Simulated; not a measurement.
# Al2O3: a test of stability by relaxation and further scans

The task, for Al2O3: disturb the structure and relax it again and break the symmetry and see whether a relaxation comes back.

Method: DFT r2SCAN, scalar-relativistic, plane waves, PAW.

## (1) The structure to begin with

Symmetry: P-3m1, No. 164, trigonal system. The conventional cell has a = 2.986 Å, b = 2.986 Å, c = 7.600 Å, α = 90.00°, β = 90.00°, γ = 120.00°. Around Al (site symmetry 3m) lie 4 O at 1.67 to 1.82 Å. O (site symmetry 3m) is surrounded by 3 Al at 1.82 Å. Around O (site symmetry -3m) lie 2 Al at 1.67 Å.

Coordinates:

```
Al O
1.0
     2.98587    0.00000    0.00000
    -1.49293    2.58584    0.00000
     0.00000    0.00000    7.60020
Al O
2 3
Cartesian
  0.0000 0.0000 2.1350
  0.0000 0.0000 5.4652
  0.0000 1.7239 1.5544
  1.4929 0.8619 6.0458
  0.0000 0.0000 3.8001
```

It goes back to an entry of the Materials Project, which need not be the stable form.

It is the result of an earlier relaxation at this level (volume 11.74 Å³/atom; gap on the mesh: 3.14 eV).

## (2) Zero of energy

The reference gives a free energy of -2793.8618 eV, pressure -0.01 GPa, largest force 0.001 eV/Å and gap on the mesh 3.14 eV. It was computed beforehand with the settings of the runs below.

## (3) The disturbance

All atoms moved at random, sigma 0.05 Å a component. Displacements in the unstrained cell, with the mean shift removed:

| atom | ux (Å) | uy (Å) | uz (Å) |
| --- | --- | --- | --- |
| Al1 | 0.071 | 0.067 | -0.028 |
| Al2 | -0.007 | -0.023 | -0.029 |
| O3 | 0.027 | 0.005 | 0.033 |
| O4 | 0.017 | -0.047 | 0.020 |
| O5 | -0.107 | -0.003 | 0.005 |

## (4) Single point of the disturbed structure

input.yaml

```yaml
crystal:
  lattice:
    - [2.9858669042, 0.0, 0.0]
    - [-1.4929334521, 2.5858365914, 0.0]
    - [0.0, 0.0, 7.600196801]
  atoms:
    - { symbol: Al, position: [0.0367846341, 0.0260692872, 0.277166428] }
    - { symbol: Al, position: [-0.0067342984, -0.0087049335, 0.715251845] }
    - { symbol: O, position: [0.3431912132, 0.668535099, 0.2088088767] }
    - { symbol: O, position: [0.6633549955, 0.3153130314, 0.7980504489] }
    - { symbol: O, position: [-0.0365965444, -0.0012124842, 0.5007224014] }
basis:
  ecutwfc: 500
kpoints:
  mp_grid: { grid: [12, 12, 4] }
hamiltonian:
  xc: r2scan
scf:
  occupations: { method: gaussian, width: 0.05 }
output:
  forces: true
  stress: true
  eigenvalues: true
```

Command:

```bash
dft run input.yaml --threads 1 --pin off --max-ram 2560MiB --backend cpu --events-out ev --progress --plain --runs-dir out
```

Standard output, shortened:

```text
Warning: RAYON_NUM_THREADS=1 ignored (pool sized by the plan → 1); use --threads N
[...]
Pseudopotentials: kind: paw
Pseudopotential: Al, paw, valence charge 3, recommended cutoff 500 eV (meta_gga), Al.paw
Pseudopotential: O, paw, valence charge 6, recommended cutoff 500 eV (meta_gga), O.paw
Functional definition: r2SCAN
[...]
Crystal: 5 atoms, lattice volume = 58.681 Å³
Basis set: ecut = 500 eV, 1515 PW (Γ), exchange–correlation on 96×96×240 points (64 copies of the dense FFT grid, shifted against one another)
Bands: 17, of which v1, the nominal top of the filled ones, is band 12 counted from 1 (11 counted from 0)
Symmetry: 1 space group operations
Space group: P1 (ITA 1), of the structure as read, at distance tolerance 3.9e-5 Å
[...]
E sigma→0 (E₀):  -2793.736730 eV
Fermi energy:    6.375189 eV
[...]
--- Forces (eV/Å), atoms counted from 1 ---
  atom   1  Al    -0.60724761    -1.12607691     1.64345402
  atom   2  Al     0.41724439    -0.32376488     1.30894619
  atom   3  O      0.45454961     1.07311190    -0.65993284
  atom   4  O     -0.41721007     0.34790076    -0.35378789
  atom   5  O      0.15264584     0.02884207    -1.93872481
[...]
--- Stress (GPa, compression-positive) ---
       -0.319970      -1.352505      -0.612854
       -1.352401       2.059220      -0.557466
       -0.612893      -0.557443      -0.191725
  P = ⅓ Tr σ = 0.5158 GPa (5.158 kbar)
--- Band table (eV; the first three rows and the last of 292) ---
  k-point 0: bands = ["-16.3170", "-15.6225", "-13.0971", "-1.2035", "0.1032", "0.2655", "0.6030", "1.1904", "1.3233", "2.3079", "4.8388", "4.8434", "7.9060", "10.0372", "12.9538", "16.0147"]
[...]
```

It took 49 s on 1 thread of Arm Neoverse V2, shared host; peak memory 0.71 GiB.

[end of part 1 of 3]
